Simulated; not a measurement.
# GaCO+ (singlet): inputs that go wrong

3 inputs are run for GaCO+ (singlet) as typed; the log has to tell whether the result can be used and what must change.

The runs use an electronic-structure code, Gaussian basis; the settings change from run to run.

25 further runs of the same task are left out: 4 for a known fault of the program, 8 that didn't finish, 13 set aside as unsound or not needed. Runs told in other sessions of the task aren't counted.

### Step 1. The system

The geometry is a PBE0/def2-TZVP stationary point (not a proven minimum) of the parent state, kept for this charge and spin. No spin-orbit coupling is included. The filled d shell of Ga may be among the frozen orbitals whatever the setting's name suggests.

3 atoms, charge 1, spin multiplicity 1.

Atoms are counted from 1 here; the program's logs count them from 0.

Bond lengths: Ga1–C2 2.188 Å, C2–O3 1.145 Å. Angles: Ga1–C2–O3 180.0°.

### Step 2. Try 1

Contents of in.yaml:

```yaml
crystal:
  periodic: [false, false, false]
  atoms:
    - {symbol: Ga, position_ang: [0.000000, 0.000000, 1.840547]}
    - {symbol: C, position_ang: [0.000000, 0.000000, -0.347787]}
    - {symbol: O, position_ang: [0.000000, 0.000000, -1.492760]}
basis:
  gaussian: {orbitals: aug-cc-pVDZ}
total_charge: 1
correlation: {method: fic_mrcisd_q, electrons: valence, active_space: {window: {electrons: 2, orbitals: 2}, states: [{multiplicity: 1, irrep: Sigma, weights: [1]}]}}
scf: {omitted_lower_state_checks: [cluster_reference]}
```

Command:

```bash
$ dft run in.yaml --threads 1 --pin off --events-out ev --progress --plain --max-ram 2393MiB
```

Output:

```text
Functional definition: HF
  name "HF"
  cite "Fock, Z. Phys. 61, 126 (1930) doi:10.1007/BF01340294"
  parent pbe
  exchange = exact_x
  correlation = 0
these checks for a lower state are left out or cut short: cluster_reference
1362 factors; integrals over basis functions are off by at most 2.2e-7 eV
mean field evaluation 1: about -55388.5446 eV, gradient 5.5e1 eV
mean field evaluation 2: about -55388.6868 eV, gradient 5.5e1 eV
mean field evaluation 4: about -55394.5574 eV, gradient 4.1e0 eV
mean field evaluation 8: about -55394.6230 eV, gradient 1.9e-1 eV
mean field -55394.62323190 eV, -2035.7148559483 hartree, gradient 2.3e-6 eV, S^2 0.000000; 0 other end points of the search recorded, 0 dependent functions left out
reference -55394.62323190 eV, -2035.7148559483 hartree; 22, 22 occupied and 60, 60 virtual orbitals, 1362 factors
Error: the irrep Sigma is not accepted for these orbitals, which take A1, B1, B2, A2, or 1 to 4
```

Run time: 3.2 s. Hardware: 1 thread of Intel Xeon Platinum 8259CL at 2.50GHz, shared host.

What is wrong: The run stopped with an error. The symmetry label isn't among those of the (sub)group in which the program labels its orbitals. Cure: name an irrep that the log lists.

### Step 3. Try 2

Contents of in.yaml:

```yaml
crystal:
  periodic: [false, false, false]
  atoms:
    - {symbol: Ga, position_ang: [0.000000, 0.000000, 1.840547]}
    - {symbol: C, position_ang: [0.000000, 0.000000, -0.347787]}
    - {symbol: O, position_ang: [0.000000, 0.000000, -1.492760]}
basis:
  gaussian: {orbitals: cc-pVDZ}
total_charge: 1
correlation: {method: sc_nevpt2, electrons: all, active_space: {window: {electrons: 2, orbitals: 2}, places: [1, 2]}}
```

The command is unchanged.

Output:

```text
Error: invalid value for `correlation.active_space`: name one of window, places and ras
```

Wall time 0.03 s (1 thread of Intel Xeon Platinum 8259CL at 2.50GHz, shared host).

**Diagnosis.** The run was refused. The active space is defined twice. To mend it, keep one definition.

### Step 4. Try 3

Contents of in.yaml:

```yaml
crystal:
  periodic: [false, false, false]
  atoms:
    - {symbol: Ga, position_ang: [0.000000, 0.000000, 1.840547]}
    - {symbol: C, position_ang: [0.000000, 0.000000, -0.347787]}
    - {symbol: O, position_ang: [0.000000, 0.000000, -1.492760]}
basis:
  gaussian: {orbitals: cc-pVDZ}
total_charge: 1
correlation: {active_space: {window: {electrons: 2, orbitals: 2}, states: [{multiplicity: 1, weights: [1, 1]}], root: 5}}
scf: {lower_state_search: off}
```

The command is unchanged.

Output:

```text
Error: the active space averages no state 5, counted from zero
```

Run time: 0.03 s. Hardware: 1 thread of Intel Xeon Platinum 8259CL at 2.50GHz, shared host.

What is wrong: The run was refused. The root asked for lies beyond the states averaged. To mend it, average more states or name a lower root.

### Step 5. How the runs ended

```
try                      level                ended                                                                                            cause    time
  1  MRCISD+Q(2,2)/aug-cc-pVDZ  stopped by an error  the symmetry label isn't among those of the (sub)group in which the program labels its orbitals   3.2 s
  2        NEVPT2(2,2)/cc-pVDZ              refused                                                                the active space is defined twice  0.03 s
  3        CASSCF(2,2)/cc-pVDZ              refused                                               the root asked for lies beyond the states averaged  0.03 s
```

1 stopped by an error, 2 refused.
